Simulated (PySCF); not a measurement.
# BF4−: fields and orbitals, part 4 of 4

For BF4−, the scripts below compute its lowest excited states, analyse its density (charges, bond critical points, surface potential), see where an electron leaves and enters, measure its response to a uniform field and localise its valence orbitals.

PySCF 2.14.0; Gaussian basis, gas phase.

**7. Response to an electric field (HF/def2-tzvp)**

The input, input.py:

```python
import numpy as np
from pyscf import gto, scf, dft
from pyscf.scf import atom_ks, atom_hf
from scipy.linalg import block_diag

def solve(mol, dm0=None, hcore=None):
    mf = scf.UHF(mol) if mol.spin else scf.RHF(mol)
    mf = mf.density_fit(auxbasis='def2-universal-jkfit')
    mf.conv_tol, mf.max_cycle = 1e-8, 80
    if hcore is not None:
        mf.get_hcore = lambda *args: hcore
    mf.kernel(dm0)
    if not mf.converged:
        mf = mf.newton().run(mf.mo_coeff, mf.mo_occ, max_cycle=30)
    assert mf.converged, 'SCF not converged'
    return mf

mol = gto.M(atom='''
F     -0.80252     0.80896     0.79593
B      0.00002     0.00002    -0.00004
F     -0.80252    -0.80896    -0.79592
F      0.80252     0.79595    -0.80892
F      0.80252    -0.79596     0.80893
''', basis='def2-tzvp', charge=-1, spin=0, verbose=4)
field = np.array([0.0, 0.003, 0.0])  # atomic units
mol.set_common_orig(mol.atom_charges() @ mol.atom_coords() / mol.atom_charges().sum())
mf = solve(mol)
out = dict(dm0=mf.make_rdm1(), d0=mf.dip_moment(unit='AU'), e0=mf.e_tot)
for name, sign in (('p', 1), ('m', -1)):
    h = mf.get_hcore() + sign * np.einsum('x,xij->ij', field, mol.intor('int1e_r'))
    mi = solve(mol, mf.make_rdm1(), h)
    out.update({'dm' + name: mi.make_rdm1(), 'd' + name: mi.dip_moment(unit='AU'), 'e' + name: mi.e_tot})
# spherically averaged free atoms, for the promolecule
atm = scf.atom_hf.get_atm_nrhf(mol)
pro = block_diag(*[(atm[a[0]][2] * atm[a[0]][3]) @ atm[a[0]][2].T for a in mol._atom])
np.savez('result.npz', pro=pro, **out)
```

Launch:

```console
> OMP_NUM_THREADS=1 python input.py
```

Standard output:

```text
[ENV] PYSCF_TMPDIR <dir>
[ENV] PYSCF_MAX_MEMORY 1650
[INPUT] verbose = 4
[INPUT] num. atoms = 5
[INPUT] num. electrons = 42
[INPUT] charge = -1
[INPUT] spin (= nelec alpha-beta = 2S) = 0
[INPUT] symmetry False subgroup None
[INPUT] Mole.unit = angstrom
[INPUT] Symbol           X                Y                Z      unit          X                Y                Z       unit  Magmom
[INPUT]  1 F     -0.802520000000   0.808960000000   0.795930000000 AA   -1.516543009486   1.528712845728   1.504089714325 Bohr   0.0
[INPUT]  2 B      0.000020000000   0.000020000000  -0.000040000000 AA    0.000037794522   0.000037794522  -0.000075589045 Bohr   0.0
[INPUT]  3 F     -0.802520000000  -0.808960000000  -0.795920000000 AA   -1.516543009486  -1.528712845728  -1.504070817064 Bohr   0.0
[INPUT]  4 F      0.802520000000   0.795950000000  -0.808920000000 AA    1.516543009486   1.504127508848  -1.528637256683 Bohr   0.0
[INPUT]  5 F      0.802520000000  -0.795960000000   0.808930000000 AA    1.516543009486  -1.504146406109   1.528656153944 Bohr   0.0

nuclear repulsion = 181.835926557447
number of shells = 55
number of NR pGTOs = 230
number of NR cGTOs = 155
basis = def2-tzvp
ecp = {}

******** <class 'pyscf.df.df_jk.DFRHF'> ********
method = DFRHF
initial guess = minao
damping factor = 0
level_shift factor = 0
DIIS = <class 'pyscf.scf.diis.CDIIS'>
diis_start_cycle = 1
diis_space = 8
diis_damp = 0
SCF conv_tol = 1e-08
SCF conv_tol_grad = None
SCF max_cycles = 80
direct_scf = False
Set gradient conv threshold to 0.0001
Initial guess from minao.
******** <class 'pyscf.df.df.DF'> ********
auxbasis = def2-universal-jkfit
init E= -423.06470342351
  HOMO = -0.622502192700555  LUMO = 0.107184165533919  gap/eV = 19.85578
cycle= 1 E= -422.823559001223  delta_E= 0.241  |g|= 0.817  |ddm|=  1.8
  HOMO = -0.308397887214509  LUMO = 0.336421498195879  gap/eV = 17.54643
cycle= 2 E= -422.901667949629  delta_E= -0.0781  |g|= 0.478  |ddm|= 0.514
  HOMO = -0.374205660098783  LUMO = 0.334071096299226  gap/eV = 19.27319
cycle= 3 E= -422.929675613234  delta_E= -0.028  |g|= 0.0329  |ddm|= 0.168
  HOMO = -0.373602744063059  LUMO = 0.334181404462008  gap/eV = 19.25979
cycle= 4 E= -422.930055302844  delta_E= -0.00038  |g|= 0.00611  |ddm|= 0.0413
  HOMO = -0.375273513908717  LUMO = 0.333836286139931  gap/eV = 19.29586
cycle= 5 E= -422.930066910135  delta_E= -1.16e-05  |g|= 0.00145  |ddm|= 0.00646
  HOMO = -0.375102657469194  LUMO = 0.333861486374893  gap/eV = 19.29190
cycle= 6 E= -422.930067597167  delta_E= -6.87e-07  |g|= 0.00026  |ddm|= 0.00167
  HOMO = -0.375146473711769  LUMO = 0.333859406048166  gap/eV = 19.29303
cycle= 7 E= -422.930067628412  delta_E= -3.12e-08  |g|= 3.82e-05  |ddm|= 0.000428
  HOMO = -0.375149483835817  LUMO = 0.333858607506365  gap/eV = 19.29309
cycle= 8 E= -422.930067629007  delta_E= -5.94e-10  |g|= 5.63e-06  |ddm|= 6.84e-05
  HOMO = -0.375149362631652  LUMO = 0.333858671628274  gap/eV = 19.29309
Extra cycle  E= -422.930067629016  delta_E= -9.09e-12  |g|= 2.27e-06  |ddm|= 8.7e-06
converged SCF energy = -422.930067629016

WARN: System has nonzero charge -1; the dipole moment is origin-dependent.
Location of origin: [0. 0. 0.]

Dipole moment(X, Y, Z, A.U.):  0.00008,  0.00009, -0.00019

******** <class 'pyscf.df.df_jk.DFRHF'> ********
method = DFRHF
initial guess = minao
damping factor = 0
level_shift factor = 0
DIIS = <class 'pyscf.scf.diis.CDIIS'>
diis_start_cycle = 1
diis_space = 8
diis_damp = 0
SCF conv_tol = 1e-08
SCF conv_tol_grad = None
SCF max_cycles = 80
direct_scf = False
Overwritten attributes  get_hcore  of <class 'pyscf.df.df_jk.DFRHF'>
Set gradient conv threshold to 0.0001
******** <class 'pyscf.df.df.DF'> ********
auxbasis = def2-universal-jkfit
init E= -422.930067903234
  HOMO = -0.372605796805992  LUMO = 0.332322419630493  gap/eV = 19.18207
cycle= 1 E= -422.93013822504  delta_E= -7.03e-05  |g|= 0.00378  |ddm|= 0.041
  HOMO = -0.373394698061135  LUMO = 0.332595378860624  gap/eV = 19.21097
cycle= 2 E= -422.930142512424  delta_E= -4.29e-06  |g|= 0.00164  |ddm|= 0.00675
  HOMO = -0.373249309439937  LUMO = 0.33260460660231  gap/eV = 19.20726
cycle= 3 E= -422.930143064077  delta_E= -5.52e-07  |g|= 0.00062  |ddm|= 0.0015
  HOMO = -0.373334737276294  LUMO = 0.332622182683888  gap/eV = 19.21007
cycle= 4 E= -422.930143190399  delta_E= -1.26e-07  |g|= 0.000127  |ddm|= 0.00102
  HOMO = -0.373335058991603  LUMO = 0.332626215130421  gap/eV = 19.21018
cycle= 5 E= -422.930143196427  delta_E= -6.03e-09  |g|= 1.83e-05  |ddm|= 0.000222
  HOMO = -0.373335219588791  LUMO = 0.332625800240077  gap/eV = 19.21018
Extra cycle  E= -422.930143196553  delta_E= -1.26e-10  |g|= 6.25e-06  |ddm|= 3.28e-05
converged SCF energy = -422.930143196553

WARN: System has nonzero charge -1; the dipole moment is origin-dependent.
Location of origin: [0. 0. 0.]

Dipole moment(X, Y, Z, A.U.):  0.00008,  0.05028, -0.00019

******** <class 'pyscf.df.df_jk.DFRHF'> ********
method = DFRHF
initial guess = minao
damping factor = 0
level_shift factor = 0
DIIS = <class 'pyscf.scf.diis.CDIIS'>
diis_start_cycle = 1
diis_space = 8
diis_damp = 0
SCF conv_tol = 1e-08
SCF conv_tol_grad = None
SCF max_cycles = 80
direct_scf = False
Set gradient conv threshold to 0.0001
******** <class 'pyscf.df.df.DF'> ********
auxbasis = def2-universal-jkfit
init E= -422.930067354797
  HOMO = -0.372598891861755  LUMO = 0.332319815440865  gap/eV = 19.18182
cycle= 1 E= -422.930137676935  delta_E= -7.03e-05  |g|= 0.00378  |ddm|= 0.041
  HOMO = -0.373388307739664  LUMO = 0.332593001217177  gap/eV = 19.21073
cycle= 2 E= -422.930141964457  delta_E= -4.29e-06  |g|= 0.00164  |ddm|= 0.00675
  HOMO = -0.37324279130515  LUMO = 0.332602235508762  gap/eV = 19.20702
cycle= 3 E= -422.930142516191  delta_E= -5.52e-07  |g|= 0.00062  |ddm|= 0.0015
  HOMO = -0.373328268596791  LUMO = 0.332619827351348  gap/eV = 19.20983
cycle= 4 E= -422.930142642529  delta_E= -1.26e-07  |g|= 0.000127  |ddm|= 0.00102
  HOMO = -0.373328590209336  LUMO = 0.332623863946754  gap/eV = 19.20994
cycle= 5 E= -422.930142648558  delta_E= -6.03e-09  |g|= 1.83e-05  |ddm|= 0.000222
  HOMO = -0.373328751092266  LUMO = 0.332623448632106  gap/eV = 19.20994
Extra cycle  E= -422.930142648685  delta_E= -1.27e-10  |g|= 6.25e-06  |ddm|= 3.28e-05
converged SCF energy = -422.930142648685

WARN: System has nonzero charge -1; the dipole moment is origin-dependent.
Location of origin: [0. 0. 0.]

Dipole moment(X, Y, Z, A.U.):  0.00008, -0.05010, -0.00019
Spherically averaged atomic HF for {'F', 'B'}

******** <class 'pyscf.scf.atom_hf.AtomSphAverageRHF'> ********
method = AtomSphAverageRHF
initial guess = minao
damping factor = 0
level_shift factor = 0
DIIS = <class 'pyscf.scf.diis.CDIIS'>
diis_start_cycle = 1
diis_space = 8
diis_damp = 0
SCF conv_tol = 1e-09
SCF conv_tol_grad = None
SCF max_cycles = 50
direct_scf = True
direct_scf_tol = 1e-13
atom = F
Set gradient conv threshold to 3.16228e-05
init E= -99.0546242044709
cycle= 1 E= -99.0625515161579  delta_E= -0.00793  |g|=    0  |ddm|= 0.096
cycle= 2 E= -99.0628118505844  delta_E= -0.00026  |g|=    0  |ddm|= 0.0303
cycle= 3 E= -99.0628911304751  delta_E= -7.93e-05  |g|=    0  |ddm|= 0.00872
cycle= 4 E= -99.0628912791086  delta_E= -1.49e-07  |g|=    0  |ddm|= 0.00077
cycle= 5 E= -99.0628912812104  delta_E= -2.1e-09  |g|=    0  |ddm|= 7.92e-05
cycle= 6 E= -99.0628912812121  delta_E= -1.72e-12  |g|=    0  |ddm|= 2.32e-06
Extra cycle  E= -99.0628912812121  delta_E=    0  |g|=    0  |ddm|= 2.05e-07
Atomic HF for atom  F  converged. SCF energy = -99.0628912812121

******** <class 'pyscf.scf.atom_hf.AtomSphAverageRHF'> ********
method = AtomSphAverageRHF
initial guess = minao
damping factor = 0
level_shift factor = 0
DIIS = <class 'pyscf.scf.diis.CDIIS'>
diis_start_cycle = 1
diis_space = 8
diis_damp = 0
SCF conv_tol = 1e-09
SCF conv_tol_grad = None
SCF max_cycles = 50
direct_scf = True
direct_scf_tol = 1e-13
atom = B
Set gradient conv threshold to 3.16228e-05
init E= -24.3433927098746
cycle= 1 E= -24.376803811167  delta_E= -0.0334  |g|=    0  |ddm|= 0.348
cycle= 2 E= -24.3799144841729  delta_E= -0.00311  |g|=    0  |ddm|= 0.154
cycle= 3 E= -24.3802556372225  delta_E= -0.000341  |g|=    0  |ddm|= 0.0306
cycle= 4 E= -24.3802597057592  delta_E= -4.07e-06  |g|=    0  |ddm|= 0.0059
cycle= 5 E= -24.3802597241601  delta_E= -1.84e-08  |g|=    0  |ddm|= 0.000652
cycle= 6 E= -24.3802597244992  delta_E= -3.39e-10  |g|=    0  |ddm|= 8.47e-05
Extra cycle  E= -24.3802597245172  delta_E= -1.8e-11  |g|=    0  |ddm|= 1.16e-05
Atomic HF for atom  B  converged. SCF energy = -24.3802597245172
```

It took 1.7 s on 1 thread of AMD EPYC 9R45 (Zen 5), shared host; peak memory 0.29 GiB.

**8. What the saved matrices give**

Change of the density in a field of 0.15 V/Å.

The induced dipole is 0.13 D (along the field); α along this axis, from the fields in both directions, is 17 bohr³ (2.5 Å³).

**9. Localised orbitals (PBE0/6-31g*)**

The input, input.py:

```python
import numpy as np
from pyscf import gto, scf, dft, lo
from pyscf.data.elements import chemcore

def solve(mol, dm0=None, hcore=None):
    mf = (dft.UKS if mol.spin else dft.RKS)(mol, xc='pbe0')
    mf.grids.level = 3
    mf = mf.density_fit(auxbasis='def2-universal-jkfit')
    mf.conv_tol, mf.max_cycle = 1e-8, 80
    if hcore is not None:
        mf.get_hcore = lambda *args: hcore
    mf.kernel(dm0)
    if not mf.converged:
        mf = mf.newton().run(mf.mo_coeff, mf.mo_occ, max_cycle=30)
    assert mf.converged, 'SCF not converged'
    return mf

mol = gto.M(atom='''
F     -0.80252     0.80896     0.79593
B      0.00002     0.00002    -0.00004
F     -0.80252    -0.80896    -0.79592
F      0.80252     0.79595    -0.80892
F      0.80252    -0.79596     0.80893
''', basis='6-31g*', charge=-1, spin=0, verbose=4)
mf = solve(mol)
occ_all = mf.mo_coeff[:, mf.mo_occ > 0]
occ = occ_all[:, chemcore(mol):]
loc = lo.ibo.ibo(mol, occ, iaos=lo.iao.iao(mol, occ_all))
fock, s = mf.get_fock(), mf.get_ovlp()
ortho = lo.orth_ao(mol, 'meta_lowdin')
ortho = lo.vec_lowdin(lo.iao.iao(mol, occ_all), s)
labels = lo.iao.reference_mol(mol).ao_labels(fmt=None)
vir = lo.vvo.livvo(mol, occ_all, mf.mo_coeff[:, mf.mo_occ == 0])
both = np.hstack([loc, vir])
p = (ortho.T @ s @ both) ** 2
pop = np.array([p[[l[0] == a for l in labels]].sum(0) for a in range(mol.natm)])
spd = np.array([[p[[l[0] == a and l[2][-1] == k for l in labels]].sum(0) for k in 'spd'] for a in range(mol.natm)])
eps = np.einsum('pi,pq,qi->i', both, fock, both)
for i in np.argsort(eps):
    top = np.argsort(-pop[:, i])[:3]
    print('%3d %s %9.4f Eh ' % (i + 1, 'occ' if i < loc.shape[1] else 'vir', eps[i]), '  '.join('%s%d %.3f' % (mol.atom_symbol(a), a + 1, pop[a, i]) for a in top))
np.savez('result.npz', c=both, nocc=loc.shape[1], pop=pop, spd=spd, eps=eps, e=mf.e_tot)
```

Launch:

```console
> OMP_NUM_THREADS=1 python input.py
```

Standard output:

```text
[ENV] PYSCF_TMPDIR <dir>
[ENV] PYSCF_MAX_MEMORY 1650
[INPUT] verbose = 4
[INPUT] num. atoms = 5
[INPUT] num. electrons = 42
[INPUT] charge = -1
[INPUT] spin (= nelec alpha-beta = 2S) = 0
[INPUT] symmetry False subgroup None
[INPUT] Mole.unit = angstrom
[INPUT] Symbol           X                Y                Z      unit          X                Y                Z       unit  Magmom
[INPUT]  1 F     -0.802520000000   0.808960000000   0.795930000000 AA   -1.516543009486   1.528712845728   1.504089714325 Bohr   0.0
[INPUT]  2 B      0.000020000000   0.000020000000  -0.000040000000 AA    0.000037794522   0.000037794522  -0.000075589045 Bohr   0.0
[INPUT]  3 F     -0.802520000000  -0.808960000000  -0.795920000000 AA   -1.516543009486  -1.528712845728  -1.504070817064 Bohr   0.0
[INPUT]  4 F      0.802520000000   0.795950000000  -0.808920000000 AA    1.516543009486   1.504127508848  -1.528637256683 Bohr   0.0
[INPUT]  5 F      0.802520000000  -0.795960000000   0.808930000000 AA    1.516543009486  -1.504146406109   1.528656153944 Bohr   0.0

nuclear repulsion = 181.835926557447
number of shells = 30
number of NR pGTOs = 135
number of NR cGTOs = 70
basis = 6-31g*
ecp = {}

******** <class 'pyscf.df.df_jk.DFRKS'> ********
method = DFRKS
initial guess = minao
damping factor = 0
level_shift factor = 0
DIIS = <class 'pyscf.scf.diis.CDIIS'>
diis_start_cycle = 1
diis_space = 8
diis_damp = 0
SCF conv_tol = 1e-08
SCF conv_tol_grad = None
SCF max_cycles = 80
direct_scf = False
XC library pyscf.dft.libxc version 7.0.0
    S. Lehtola, C. Steigemann, M. J.T. Oliveira, and M. A.L. Marques.,  SoftwareX 7, 1–5 (2018)
XC functionals = pbe0
    C. Adamo and V. Barone.,  J. Chem. Phys. 110, 6158 (1999)
    M. Ernzerhof and G. E. Scuseria.,  J. Chem. Phys. 110, 5029 (1999)
radial grids:
    Treutler-Ahlrichs [JCP 102, 346 (1995); DOI:10.1063/1.469408] (M4) radial grids

becke partition: Becke, JCP 88, 2547 (1988); DOI:10.1063/1.454033
pruning grids: <function nwchem_prune at 0x74b3d7787600>
grids dens level: 3
symmetrized grids: False
atomic radii adjust function: <function treutler_atomic_radii_adjust at 0x74b3d7787ba0>
small_rho_cutoff = 0
Set gradient conv threshold to 0.0001
[... 1 set-up line as earlier in the session ...]
tot grids = 71096
******** <class 'pyscf.df.df.DF'> ********
auxbasis = def2-universal-jkfit
init E= -424.317570069732
  HOMO = -0.496153485548395  LUMO = 0.144893635611823  gap/eV = 17.44378
cycle= 1 E= -423.946173323812  delta_E= 0.371  |g|= 0.962  |ddm|= 2.13
  HOMO = -0.0204970717799604  LUMO = 0.510995245473443  gap/eV = 14.46264
cycle= 2 E= -423.894817076232  delta_E= 0.0514  |g|= 1.14  |ddm|=  1.1
  HOMO = -0.123422902274436  LUMO = 0.487750783139126  gap/eV = 16.63088
cycle= 3 E= -424.084620786964  delta_E= -0.19  |g|= 0.0299  |ddm|= 0.588
  HOMO = -0.128175407651013  LUMO = 0.48246290531318  gap/eV = 16.61631
cycle= 4 E= -424.084807588259  delta_E= -0.000187  |g|= 0.00597  |ddm|= 0.0276
  HOMO = -0.127517404971516  LUMO = 0.483343337889775  gap/eV = 16.62237
cycle= 5 E= -424.084814706027  delta_E= -7.12e-06  |g|= 0.000285  |ddm|= 0.00413
  HOMO = -0.127530345041443  LUMO = 0.483337809661633  gap/eV = 16.62257
cycle= 6 E= -424.08481472301  delta_E= -1.7e-08  |g|= 2.69e-05  |ddm|= 0.000341
  HOMO = -0.127534005310006  LUMO = 0.483335713734701  gap/eV = 16.62261
cycle= 7 E= -424.084814723132  delta_E= -1.23e-10  |g|= 1.54e-05  |ddm|= 3.64e-05
  HOMO = -0.127531574737494  LUMO = 0.483335753497761  gap/eV = 16.62255
Extra cycle  E= -424.084814723109  delta_E= 2.34e-11  |g|= 2.02e-05  |ddm|= 1.87e-05
converged SCF energy = -424.084814723109
 Iterative localization: IB/P4/2x2, 9 iter; Final gradient 1.78e-09
 Iterative localization: IB/P4/2x2, 6 iter; Final gradient 1.88e-09
  6 occ   -0.7137 Eh  F4 0.791  B2 0.207  F5 0.001
  5 occ   -0.7137 Eh  F3 0.791  B2 0.206  F1 0.001
  8 occ   -0.7136 Eh  F1 0.791  B2 0.206  F3 0.001
  7 occ   -0.7136 Eh  F5 0.791  B2 0.206  F4 0.001
  4 occ   -0.4920 Eh  F1 0.999  B2 0.001  F4 0.000
  1 occ   -0.4920 Eh  F5 0.999  B2 0.001  F4 0.000
  3 occ   -0.4920 Eh  F3 0.999  B2 0.001  F4 0.000
  2 occ   -0.4919 Eh  F4 0.999  B2 0.001  F3 0.000
 14 occ   -0.1701 Eh  F4 0.964  B2 0.032  F3 0.002
 15 occ   -0.1701 Eh  F4 0.964  B2 0.032  F5 0.002
 12 occ   -0.1700 Eh  F3 0.964  B2 0.032  F4 0.002
 16 occ   -0.1700 Eh  F3 0.964  B2 0.032  F1 0.002
 10 occ   -0.1700 Eh  F1 0.964  B2 0.032  F5 0.002
 13 occ   -0.1700 Eh  F5 0.964  B2 0.032  F1 0.002
  9 occ   -0.1700 Eh  F1 0.964  B2 0.032  F3 0.002
 11 occ   -0.1700 Eh  F5 0.964  B2 0.032  F4 0.002
 18 vir    0.6036 Eh  B2 0.728  F1 0.199  F4 0.024
 19 vir    0.6036 Eh  B2 0.728  F5 0.199  F4 0.024
 17 vir    0.6036 Eh  B2 0.728  F3 0.199  F4 0.024
 20 vir    0.6036 Eh  B2 0.728  F4 0.199  F3 0.024
```

It took 1.9 s on 1 thread of AMD EPYC 9R45 (Zen 5), shared host; peak memory 0.33 GiB.

**10. What the saved matrices give**

Intrinsic bond orbitals (IBO), occupied:

- σ bond F4–B2 (F4 79 %, B2 21 %; −19.4 eV)
- σ bond F3–B2 (F3 79 %, B2 21 %; −19.4 eV)
- σ bond F1–B2 (F1 79 %, B2 21 %; −19.4 eV)
- σ bond F5–B2 (F5 79 %, B2 21 %; −19.4 eV)
- lone pair on F1 (sp1-type) (F1 100 %; −13.4 eV)
- lone pair on F5 (sp1-type) (F5 100 %; −13.4 eV)
- lone pair on F3 (sp1-type) (F3 100 %; −13.4 eV)
- lone pair on F4 (sp1-type) (F4 100 %; −13.4 eV)
- lone pair on F4 (p-type) (F4 96 %, B2 3 %; −4.6 eV)
- lone pair on F4 (p-type) (F4 96 %, B2 3 %; −4.6 eV)
- lone pair on F3 (p-type) (F3 96 %, B2 3 %; −4.6 eV)
- lone pair on F3 (p-type) (F3 96 %, B2 3 %; −4.6 eV)
- lone pair on F1 (p-type) (F1 96 %, B2 3 %; −4.6 eV)
- lone pair on F5 (p-type) (F5 96 %, B2 3 %; −4.6 eV)
- lone pair on F1 (p-type) (F1 96 %, B2 3 %; −4.6 eV)
- lone pair on F5 (p-type) (F5 96 %, B2 3 %; −4.6 eV)

**11. Results**

What follows sums up all 4 parts.

| quantity | value |
| --- | --- |
| lowest triplet excitation (B3LYP/aug-cc-pvdz) | 7.70 eV |
| dipole moment (B3LYP/def2-svpd) | 0.00 D |
| HOMO, LUMO (B3LYP/def2-svpd) | -4.52, 4.81 eV |
| polarisability along the field (HF/def2-tzvp) | 16.7 bohr³ |
| localised occupied orbitals above −45 eV (PBE0/6-31g*) | 16 |

**Reading.** At B3LYP/def2-svpd: The highest Hirshfeld charge is on B2 (+0.16 e), the lowest on F1, F3, F4 and F5 (−0.29 e). The geometry was not optimised at these levels.
